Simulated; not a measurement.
**CsLu: from a guess to a relaxed structure**

The task: take a trial cell of CsLu to zero force and stress, then test the end with a random kick.

Method: DFT PBE, scalar-relativistic, plane waves, PAW.

### Step 1. The starting structure

Symmetry: Fm-3m, No. 225, cubic system. Conventional cell: a = 6.921 Å, b = 6.921 Å, c = 6.921 Å, α = 90.00°, β = 90.00°, γ = 90.00°. Cs (site symmetry m-3m) has 6 Lu at 3.46 Å in its first shell of neighbours. Around Lu (site symmetry m-3m) lie 6 Cs at 3.46 Å.

Structure file:

```cif
data_structure
_symmetry_space_group_name_H-M 'P 1'
_symmetry_Int_Tables_number 1
_cell_length_a 4.8942
_cell_length_b 4.8942
_cell_length_c 4.8942
_cell_angle_alpha 60.000
_cell_angle_beta 60.000
_cell_angle_gamma 60.000
_cell_volume 82.89
loop_
_atom_site_label
_atom_site_type_symbol
_atom_site_fract_x
_atom_site_fract_y
_atom_site_fract_z
_atom_site_occupancy
Cs1 Cs 0.50000 0.50000 0.50000 1
Lu1 Lu 0.00000 0.00000 0.00000 1
```

Recipe of the guess: species swapped into a database cell of LuBi (Fm-3m, No. 225), with Cs on the Lu sites and Lu on the Bi sites. The dimensions are guesses.

### Step 2. Probe: one point on a coarse mesh

input.yaml reads:

```yaml
crystal:
  lattice:
    - [0.0, 3.46070447, 3.46070447]
    - [3.46070447, 0.0, 3.46070447]
    - [3.46070447, 3.46070447, 0.0]
  atoms:
    - { symbol: Cs, position: [0.5, 0.5, 0.5] }
    - { symbol: Lu, position: [0.0, 0.0, 0.0] }
basis:
  ecutwfc: 420
kpoints:
  mp_grid: { grid: [4, 4, 4] }
hamiltonian:
  xc: pbe
scf:
  occupations: { method: gaussian, width: 0.1 }
  lower_state_search: "off"
output:
  forces: true
  stress: true
  eigenvalues: true
```

Started as:

```bash
> dft run input.yaml --threads 1 --pin off --max-ram 2560MiB --backend cpu --events-out ev --progress --plain --runs-dir out
```

The log of the run (excerpt; [...] marks lines left out):

```text
[...]
SCF converged after 7 iterations
Free energy (F): -20400.125682 eV
[...]
E sigma→0 (E₀):  -20400.115137 eV
Entropy (-TS):   -0.021092 eV (-10.546 meV/atom)
Fermi energy:    8.863559 eV
[...]
--- Forces (eV/Å), atoms counted from 1 ---
  atom   1  Cs     0.00000000     0.00000000     0.00000000
  atom   2  Lu    -0.00000000    -0.00000000    -0.00000000
[...]
--- Stress (GPa, compression-positive) ---
        4.072849       0.000000       0.000000
       -0.000000       4.072849       0.000000
       -0.000000       0.000000       4.072849
  P = ⅓ Tr σ = 4.0728 GPa (40.728 kbar)
--- Band table (eV; the first three rows and the last of 8) ---
  k-point 0: bands = ["-48.9214", "-19.5631", "-19.5631", "-19.5631", "-13.6755", "-0.4914", "-0.4914", "-0.4914", "2.3791", "2.3791", "2.3791", "2.3791", "2.3791", "2.3791", "2.3903", "5.3950", "8.8238", "8.8238", "8.8238", "9.0390", "9.0390", "13.7167", "15.1721", "15.1721", "15.1721"]
[...]
```

Wall time 4 s (1 thread of Intel Xeon at 2.50GHz (Skylake/Cascade Lake), shared host); peak memory 0.36 GiB.

Read-out: pressure 4.1 GPa, largest force 0.00 eV/Å, gap on this mesh none (metal). A guess like this is first relaxed loosely on the coarse mesh.

### Step 3. Rough relaxation on the coarse mesh

input.yaml, as its differences from that of step 2:

```diff
@@ -21 +21,6 @@
   eigenvalues: true
+relax:
+  adjacent_minimum: "off"
+  f_tol: 0.04
+  max_steps: 70
+  cell: { stress_tol: 0.4 }
```

Started as:

```bash
> dft run input.yaml --threads 1 --pin off --max-ram 2560MiB --backend cpu --events-out ev --progress --plain --runs-dir out
```

The log of the run:

```text
Warning: RAYON_NUM_THREADS=1 ignored (pool sized by the plan → 1); use --threads N
Engine: dft, x86_64-unknown-linux-gnu
Pseudopotentials: kind: paw
Pseudopotential: Cs, paw, valence charge 9, recommended cutoff 420 eV (normal), Cs.paw
Pseudopotential: Lu, paw, valence charge 25, recommended cutoff 420 eV (normal), Lu.paw
Functional definition: PBE
  parameter kappa = 0.804
  parameter beta = 0.06672455060314922
  exchange = pbe_x(kappa = kappa, mu = beta*pi^2/3)
  correlation = pbe_c(beta = beta)
Crystal: 2 atoms, lattice volume = 82.894 Å³
Basis set: ecut = 420 eV, 1639 PW (Γ), exchange–correlation on 72×72×72 points (8 copies of the dense FFT grid, shifted against one another)
Bands: 21, of which v1, the nominal top of the filled ones, is band 17 counted from 1 (16 counted from 0)
Symmetry: 48 space group operations
Space group: Fm-3m (ITA 225), of the structure as read, at distance tolerance 4.4e-5 Å
k-points: 8 of 64
Non-local potential: Cs, projectors of the file, l = 0: 3, l = 1: 2, l = 2: 2, l = 3: 2
Non-local potential: Lu, projectors of the file, l = 0: 3, l = 1: 2, l = 2: 2, l = 3: 3
PAW form: soft (Blöchl's): semilocal exchange-correlation on the pseudo side does not see the compensation charge
PAW one-centre angular grid: Cs, 194 points (default); XC on 64 Gauss nodes
PAW one-centre angular grid: Lu, 590 points (default); XC on 64 Gauss nodes
Initial density: superposition of atomic densities (neutral atoms: chi_scale 0, normalization atom), corrected by the library's trained network
Initial wavefunctions: pseudopotential atomic-orbital guess
Functional: x = pbe(κ = 0.804, μ = 0.2195149727645171), c = pbe(β = 0.06672455060314922)
SCF iter   1: F=—  HF=-20400.133410 eV  |F-HF|=—  |Δ(HF+E_count)|=         —  Δρ=3.11e-3  dr2=1.38e-2  ethr=1.77e-3  ⟨swp⟩=7.2  Hψ=1907  notcnv=0
automatic band count: the SCF goes on with 25 bands, as 21 were too few: the levels above may hold too much charge
preconditioner: auto → none  [insulator: Δε(μ)=0.173 eV  Ē_g=8.940 eV  σ=0.100 eV  W_gap=0.57  n_scr=14 (ndim 8)  ℏωp=20.0 eV  f_vac=0.000  D(μ)=4.22/eV (n_scr^D=50)  ε∞_Penn≈6.0]
SCF iter   2: F=—  HF=-20400.128466 eV  |F-HF|=—  |Δ(HF+E_count)|=   4.94e-3  Δρ=1.87e-3  dr2=2.30e-3  ethr=4.06e-5  ⟨swp⟩=3.4  Hψ=543  notcnv=0  defer=3
SCF iter   3: F=—  HF=-20400.125688 eV  |F-HF|=—  |Δ(HF+E_count)|=   2.78e-3  Δρ=9.28e-4  dr2=8.61e-4  ethr=6.77e-6  ⟨swp⟩=3.0  Hψ=406  notcnv=0  defer=3
SCF iter   4: F=—  HF=-20400.125668 eV  |F-HF|=—  |Δ(HF+E_count)|=   2.01e-5  Δρ=2.67e-4  dr2=4.83e-5  ethr=2.53e-6  ⟨swp⟩=2.0  Hψ=372  notcnv=0  defer=3
SCF iter   5: F=—  HF=-20400.125678 eV  |F-HF|=—  |Δ(HF+E_count)|=   9.90e-6  Δρ=1.13e-4  dr2=7.52e-6  ethr=1.42e-7  ⟨swp⟩=2.0  Hψ=277  notcnv=0  defer=3
SCF iter   6: F=—  HF=-20400.125683 eV  |F-HF|=—  |Δ(HF+E_count)|=   4.97e-6  Δρ=1.92e-5  dr2=2.19e-7  ethr=2.21e-8  ⟨swp⟩=3.0  Hψ=406  notcnv=0  defer=3
SCF iter   7: F=-20400.125682 eV  HF=-20400.125682 eV  |F-HF|=3.93e-9  |Δ(HF+E_count)|=   7.36e-8  Δρ=2.58e-6  dr2=3.52e-9  ethr=2.94e-10  ⟨swp⟩=12.1  Hψ=1393  notcnv=0
SCF 1 converged in 7 iterations: F = -20400.125682 eV  dr2 = 3.52e-9
relax step   1: F+E_penalty+E_count = -20400.12568247 eV  Δ(F+E_penalty+E_count) = +0.000e0 eV  max|allowed force component| = 3.011e-29 eV/Å  Δτ_max = 0.0000 Å  P = +4.073 GPa  Ω = 82.894 Å³  (7 SCF iters, dr2 threshold 1.00e-7 eV, accepted)
Crystal: 2 atoms, lattice volume = 94.181 Å³
Basis set: ecut = 420 eV, 1837 PW (Γ), exchange–correlation on 72×72×72 points (8 copies of the dense FFT grid, shifted against one another)
Bands: 25, of which v1, the nominal top of the filled ones, is band 17 counted from 1 (16 counted from 0)
Initial density: handed on by an earlier stage of this run
Initial wavefunctions: those handed on with the density
iter 1 solved again at ethr=3.28e-5 eV; its pass at ethr=3.10e-3 eV (dr2=1.11e-2 eV) is discarded
SCF iter   1: F=—  HF=-20400.327842 eV  |F-HF|=—  |Δ(HF+E_count)|=         —  Δρ=2.38e-3  dr2=1.15e-2  ethr=3.28e-5  ⟨swp⟩=3.1  Hψ=1742  notcnv=0
preconditioner: auto → Kerker (q_TF=auto, 2.302 Å⁻¹)  [metal: Δε(μ)=0.063 eV  Ē_g=8.764 eV  σ=0.100 eV  W_gap=0.34  n_scr=14 (ndim 8)  ℏωp=18.7 eV  f_vac=0.000  D(μ)=4.06/eV (n_scr^D=26)]
SCF iter   2: F=—  HF=-20400.324951 eV  |F-HF|=—  |Δ(HF+E_count)|=   2.89e-3  Δρ=1.59e-3  dr2=6.10e-3  ethr=3.28e-5  ⟨swp⟩=2.0  Hψ=256  notcnv=0
SCF iter   3: F=—  HF=-20400.323981 eV  |F-HF|=—  |Δ(HF+E_count)|=   9.69e-4  Δρ=8.24e-4  dr2=9.30e-4  ethr=1.79e-5  ⟨swp⟩=2.5  Hψ=351  notcnv=0
SCF iter   4: F=—  HF=-20400.322579 eV  |F-HF|=—  |Δ(HF+E_count)|=   1.40e-3  Δρ=5.88e-4  dr2=2.60e-4  ethr=2.74e-6  ⟨swp⟩=3.0  Hψ=492  notcnv=0
SCF iter   5: F=—  HF=-20400.322728 eV  |F-HF|=—  |Δ(HF+E_count)|=   1.49e-4  Δρ=5.33e-4  dr2=3.66e-4  ethr=7.65e-7  ⟨swp⟩=3.4  Hψ=466  notcnv=0
SCF iter   6: F=—  HF=-20400.322576 eV  |F-HF|=—  |Δ(HF+E_count)|=   1.52e-4  Δρ=1.97e-4  dr2=4.55e-5  ethr=7.65e-7  ⟨swp⟩=2.1  Hψ=324  notcnv=0
SCF iter   7: F=—  HF=-20400.322571 eV  |F-HF|=—  |Δ(HF+E_count)|=   5.15e-6  Δρ=6.81e-5  dr2=7.24e-6  ethr=1.34e-7  ⟨swp⟩=2.1  Hψ=332  notcnv=0
SCF iter   8: F=-20400.322568 eV  HF=-20400.322568 eV  |F-HF|=3.64e-8  |Δ(HF+E_count)|=   3.03e-6  Δρ=1.33e-5  dr2=1.44e-7  ethr=5.88e-10  ⟨swp⟩=11.4  Hψ=1626  notcnv=0
SCF 2 converged in 8 iterations: F = -20400.322568 eV  dr2 = 1.44e-7
relax step   2: F+E_penalty+E_count = -20400.32256769 eV  Δ(F+E_penalty+E_count) = -1.969e-1 eV  max|allowed force component| = 5.958e-30 eV/Å  Δτ_max = 0.0000 Å  P = +1.771 GPa  Ω = 94.181 Å³  energy of the carried Pulay correction = -1.086e-3 eV  (8 SCF iters, dr2 threshold 2.00e-7 eV, accepted)
Crystal: 2 atoms, lattice volume = 105.170 Å³
Basis set: ecut = 420 eV, 2085 PW (Γ), exchange–correlation on 72×72×72 points (8 copies of the dense FFT grid, shifted against one another)
iter 1 solved again at ethr=1.51e-5 eV; its pass at ethr=3.10e-3 eV (dr2=5.13e-3 eV) is discarded
SCF iter   1: F=—  HF=-20400.398262 eV  |F-HF|=—  |Δ(HF+E_count)|=         —  Δρ=1.69e-3  dr2=6.83e-3  ethr=1.51e-5  ⟨swp⟩=3.0  Hψ=1792  notcnv=0
eigensolver tolerance schedule calibrated: the retry pair's looser diagonalisation under-reported the residual by θ = 0.25 (0.11/decade); ethr = c·dr2/N_el runs at the constant in force after the calibration composes with the one it found (an armed cap, an earlier calibration), c = 8.7e-2
preconditioner: auto → none  [insulator: Δε(μ)=0.115 eV  Ē_g=8.630 eV  σ=0.100 eV  W_gap=0.58  n_scr=14 (ndim 8)  ℏωp=17.7 eV  f_vac=0.000  D(μ)=3.70/eV (n_scr^D=26)  ε∞_Penn≈5.2]
SCF iter   2: F=—  HF=-20400.395810 eV  |F-HF|=—  |Δ(HF+E_count)|=   2.45e-3  Δρ=6.17e-4  dr2=4.75e-4  ethr=1.51e-5  ⟨swp⟩=3.1  Hψ=437  notcnv=0
SCF iter   3: F=—  HF=-20400.395683 eV  |F-HF|=—  |Δ(HF+E_count)|=   1.27e-4  Δρ=3.59e-4  dr2=1.75e-4  ethr=1.21e-6  ⟨swp⟩=3.0  Hψ=491  notcnv=0
SCF iter   4: F=—  HF=-20400.395570 eV  |F-HF|=—  |Δ(HF+E_count)|=   1.13e-4  Δρ=1.21e-4  dr2=1.22e-5  ethr=4.48e-7  ⟨swp⟩=3.0  Hψ=480  notcnv=0
SCF iter   5: F=—  HF=-20400.395573 eV  |F-HF|=—  |Δ(HF+E_count)|=   2.73e-6  Δρ=1.14e-5  dr2=2.22e-7  ethr=5.11e-10  ⟨swp⟩=10.2  Hψ=1559  notcnv=0
SCF iter   6: F=-20400.395573 eV  HF=-20400.395573 eV  |F-HF|=5.30e-9  |Δ(HF+E_count)|=   3.28e-8  Δρ=4.75e-6  dr2=1.09e-8  ethr=5.11e-10  ⟨swp⟩=5.4  Hψ=724  notcnv=0
SCF 3 converged in 6 iterations: F = -20400.395573 eV  dr2 = 1.09e-8
relax step   3: F+E_penalty+E_count = -20400.39557280 eV  Δ(F+E_penalty+E_count) = -7.301e-2 eV  max|allowed force component| = 3.024e-29 eV/Å  Δτ_max = 0.0000 Å  P = +0.499 GPa  Ω = 105.170 Å³  energy of the carried Pulay correction = -2.019e-3 eV  (6 SCF iters, dr2 threshold 2.00e-7 eV, accepted)
Crystal: 2 atoms, lattice volume = 110.203 Å³
Basis set: ecut = 420 eV, 2109 PW (Γ), exchange–correlation on 72×72×72 points (8 copies of the dense FFT grid, shifted against one another)
iter 1 solved again at ethr=5.75e-6 eV; its pass at ethr=3.10e-3 eV (dr2=1.95e-3 eV) is discarded
SCF iter   1: F=—  HF=-20400.404788 eV  |F-HF|=—  |Δ(HF+E_count)|=         —  Δρ=6.62e-4  dr2=1.17e-3  ethr=5.75e-6  ⟨swp⟩=3.0  Hψ=1583  notcnv=0
preconditioner: auto → none  [insulator: Δε(μ)=0.128 eV  Ē_g=8.548 eV  σ=0.100 eV  W_gap=0.62  n_scr=14 (ndim 8)  ℏωp=17.3 eV  f_vac=0.000  D(μ)=3.54/eV (n_scr^D=26)  ε∞_Penn≈5.1]
SCF iter   2: F=—  HF=-20400.404453 eV  |F-HF|=—  |Δ(HF+E_count)|=   3.36e-4  Δρ=2.77e-4  dr2=9.88e-5  ethr=3.45e-6  ⟨swp⟩=3.2  Hψ=453  notcnv=0
SCF iter   3: F=—  HF=-20400.404432 eV  |F-HF|=—  |Δ(HF+E_count)|=   2.07e-5  Δρ=1.57e-4  dr2=3.54e-5  ethr=2.91e-7  ⟨swp⟩=3.0  Hψ=469  notcnv=0
SCF iter   4: F=—  HF=-20400.404412 eV  |F-HF|=—  |Δ(HF+E_count)|=   1.95e-5  Δρ=5.21e-5  dr2=2.56e-6  ethr=1.04e-7  ⟨swp⟩=3.0  Hψ=424  notcnv=0
SCF iter   5: F=-20400.404413 eV  HF=-20400.404414 eV  |F-HF|=5.79e-8  |Δ(HF+E_count)|=   1.30e-6  Δρ=7.73e-6  dr2=9.27e-8  ethr=5.88e-10  ⟨swp⟩=8.6  Hψ=1514  notcnv=0
SCF 4 converged in 5 iterations: F = -20400.404413 eV  dr2 = 9.27e-8
relax step   4: F+E_penalty+E_count = -20400.40441346 eV  Δ(F+E_penalty+E_count) = -8.841e-3 eV  max|allowed force component| = 3.681e-30 eV/Å  Δτ_max = 0.0000 Å  P = +0.104 GPa  Ω = 110.203 Å³  energy of the carried Pulay correction = -2.411e-3 eV  (5 SCF iters, dr2 threshold 2.00e-7 eV, accepted)
Initial wavefunctions: pseudopotential atomic-orbital guess (no wavefunctions were taken with the density)
iter 1 solved again at ethr=2.08e-7 eV; its pass at ethr=3.10e-3 eV (dr2=7.07e-5 eV) is discarded
SCF iter   1: F=—  HF=-20400.408525 eV  |F-HF|=—  |Δ(HF+E_count)|=         —  Δρ=3.93e-4  dr2=2.13e-5  ethr=2.08e-7  ⟨swp⟩=4.6  Hψ=1810  notcnv=0
preconditioner: auto → none  [insulator: Δε(μ)=0.131 eV  Ē_g=8.524 eV  σ=0.100 eV  W_gap=0.62  n_scr=14 (ndim 8)  ℏωp=17.3 eV  f_vac=0.000  D(μ)=3.51/eV (n_scr^D=26)  ε∞_Penn≈5.1]
SCF iter   2: F=—  HF=-20400.408873 eV  |F-HF|=—  |Δ(HF+E_count)|=   3.48e-4  Δρ=1.95e-4  dr2=9.64e-6  ethr=6.28e-8  ⟨swp⟩=2.9  Hψ=406  notcnv=0
SCF iter   3: F=—  HF=-20400.408923 eV  |F-HF|=—  |Δ(HF+E_count)|=   4.96e-5  Δρ=1.44e-4  dr2=3.15e-6  ethr=2.83e-8  ⟨swp⟩=2.5  Hψ=371  notcnv=0
SCF iter   4: F=—  HF=-20400.408989 eV  |F-HF|=—  |Δ(HF+E_count)|=   6.61e-5  Δρ=2.73e-5  dr2=6.90e-7  ethr=9.28e-9  ⟨swp⟩=2.0  Hψ=335  notcnv=0
SCF iter   5: F=—  HF=-20400.408990 eV  |F-HF|=—  |Δ(HF+E_count)|=   1.48e-6  Δρ=2.93e-6  dr2=6.14e-9  ethr=2.03e-9  ⟨swp⟩=2.0  Hψ=341  notcnv=0
SCF iter   6: F=-20400.408990 eV  HF=-20400.408990 eV  |F-HF|=6.26e-10  |Δ(HF+E_count)|=   2.56e-9  Δρ=5.02e-7  dr2=1.30e-10  ethr=3.76e-12  ⟨swp⟩=8.9  Hψ=1193  notcnv=0
SCF 5 converged in 6 iterations: F = -20400.408990 eV  dr2 = 1.30e-10
relax step   5: F+E_penalty+E_count = -20400.40899017 eV  Δ(F+E_penalty+E_count) = -4.577e-3 eV  max|allowed force component| = 5.744e-30 eV/Å  Δτ_max = 0.0000 Å  P = +0.133 GPa  Ω = 110.203 Å³  stress off target by 1.33e-1 GPa  SCF on the basis re-selected at this cell (its energy is not comparable with the rows above)  (6 SCF iters)
basis re-selected at this cell: Δ(F+E_penalty+E_count) = -4.577e-3 eV, ΔP = +0.029 GPa vs the last step (what re-selecting the basis moved, of the pressure what is left beyond the Pulay correction that the steps carried, after the strain that the cell walked since its last selection, with what the two solves' SCF thresholds leave and, on support functions, any second-order correction that the steps lacked; it is no measure of the basis error at this ecutwfc). This SCF's stress stands 1.33e-1 GPa from its target on what of the cell is left free (relax.cell.stress_tol is 4.00e-1 GPa) and its largest allowed force component is 5.74e-30 eV/Å (relax.f_tol is 4.00e-2 eV/Å): within both
SCF converged after 6 iterations
Free energy (F): -20400.408990 eV
Harris-Foulkes:  -20400.408990 eV  (|F-HF|=6.26e-10)
Internal energy: -20400.391459 eV  (E = F + TS)
E sigma→0 (E₀):  -20400.400225 eV
Entropy (-TS):   -0.017531 eV (-8.765 meV/atom)
Fermi energy:    6.280315 eV
--- Per-component energies (eV) ---
  E_band       = -283.310157
  E_kinetic    = 552.371675
  E_local      = -9016.718889  (includes V_loc(G=0)·N_el)
  E_nonlocal   = 610.700785
  E_hartree    = 3808.965159
  E_xc         = -387.715949
  E_vxc        = -378.485341  (∫ρ·V_xc dr)
  E_paw        = -12441.876369  (= ΣΔE_a)
  E_vpaw       = 330.891950  (= ΣTr[D̂ρ^β])
  E_aug_tail   = 0.000032  (compensation charges beyond the density's cutoff)
  E_ewald      = -3526.117905
  E_smearing   = -0.017531  (= −TS)
  E_closure    = -0.000000  (closes the sum)
  Σ components = -20400.408990   (vs F -20400.408990, Δ=0.00e0)
--- Forces (eV/Å), atoms counted from 1 ---
  atom   1  Cs     0.00000000     0.00000000    -0.00000000
  atom   2  Lu    -0.00000000     0.00000000     0.00000000
  max |Σ_I F_I| component: 1.11e-29 eV/Å
--- Stress (GPa, compression-positive) ---
        0.132870       0.000000      -0.000000
        0.000000       0.132870       0.000000
       -0.000000       0.000000       0.132870
  P = ⅓ Tr σ = 0.1329 GPa (1.329 kbar)
--- Band table (eV; the first three rows and the last of 8) ---
  k-point 0: bands = ["-52.0612", "-22.6762", "-22.6762", "-22.6762", "-16.4261", "-3.2806", "-3.2806", "-3.2806", "-0.7510", "-0.7510", "-0.7510", "-0.7424", "-0.7424", "-0.7424", "-0.7288", "2.7648", "6.3666", "6.3666", "6.3666", "6.5081", "6.5081", "10.7903", "10.9123", "10.9123", "10.9123"]
  k-point 1: bands = ["-52.0611", "-22.6775", "-22.6763", "-22.6763", "-16.4194", "-3.4236", "-3.3075", "-3.3075", "-0.7540", "-0.7538", "-0.7538", "-0.7434", "-0.7434", "-0.7423", "-0.7282", "3.5068", "6.2356", "6.7367", "6.7367", "6.8720", "6.8720", "8.4753", "9.4876", "9.4876", "11.1894"]
  k-point 2: bands = ["-52.0611", "-22.6787", "-22.6764", "-22.6764", "-16.4128", "-3.5544", "-3.3341", "-3.3341", "-0.7566", "-0.7564", "-0.7564", "-0.7443", "-0.7443", "-0.7422", "-0.7276", "4.9139", "5.6002", "7.1203", "7.2453", "7.2453", "7.8180", "7.8180", "7.9512", "7.9512", "10.9156"]
  k-point 7: bands = ["-52.0611", "-22.6776", "-22.6776", "-22.6772", "-16.4119", "-3.4199", "-3.4199", "-3.3956", "-0.7561", "-0.7549", "-0.7549", "-0.7439", "-0.7439", "-0.7427", "-0.7272", "4.6657", "6.1614", "6.1614", "6.6320", "7.5632", "7.8339", "7.9296", "8.5219", "8.5219", "11.3196"]
--- Relaxed structure (4 steps of the walk, 4 accepted, 1 SCFs on fresh bases) ---
  F+E_penalty+E_count = -20400.40899017 eV   max|allowed force component| = 5.744e-30 eV/Å   (the final SCF, on the basis selected at the relaxed cell)
  cell:  # Å, volume = 110.2035 Å³
    - [-5.552384544345277e-34, 3.8052960033305143, 3.8052960033305143]
    - [3.8052960033305143, 2.4250786269062447e-33, 3.8052960033305143]
    - [3.8052960033305143, 3.8052960033305143, -7.893071071956688e-34]
  atoms:
    - { symbol: Cs, position: [0.5, 0.5, 0.5] }
    - { symbol: Lu, position: [-4.1738538231479737e-35, 1.1594038397631386e-34, -1.8550461436408875e-35] }
```

Run time: 20 s. Hardware: 1 thread of Intel Xeon at 2.50GHz (Skylake/Cascade Lake), shared host; peak memory 0.39 GiB.

The steps of the relaxation:

| step | energy from step 1 (eV/cell) | largest force component (eV/Å) | pressure (GPa) | volume (Å³) |
| --- | --- | --- | --- | --- |
| 1 | 0.0000 | 0.0000 | 4.07 | 82.89 |
| 2 | -0.1969 | 0.0000 | 1.77 | 94.18 |
| 3 | -0.2699 | 0.0000 | 0.50 | 105.17 |
| 4 | -0.2787 | 0.0000 | 0.10 | 110.20 |
| 5 | -0.2833 | 0.0000 | 0.13 | 110.20 |

Step 1 is the start. Step 5 repeats the geometry before it on a plane-wave basis chosen anew for that cell, so its energy need not be comparable with the rows above.

Lengths and angles in the start's conventional setting:

|  | before | after | change |
| --- | --- | --- | --- |
| a (Å) | 6.921 | 7.611 | +10.0 % |
| b (Å) | 6.921 | 7.611 | +10.0 % |
| c (Å) | 6.921 | 7.611 | +10.0 % |
| volume (Å³/atom) | 41.45 | 55.10 | +32.9 % |
| shortest distance (Å) | 3.461 | 3.805 | +10.0 % |
| space group (0.01 Å) | Fm-3m | Fm-3m | same |

The run keeps the 48 symmetry operations of the start, so it could not have lowered the symmetry.

[end of part 1 of 2]
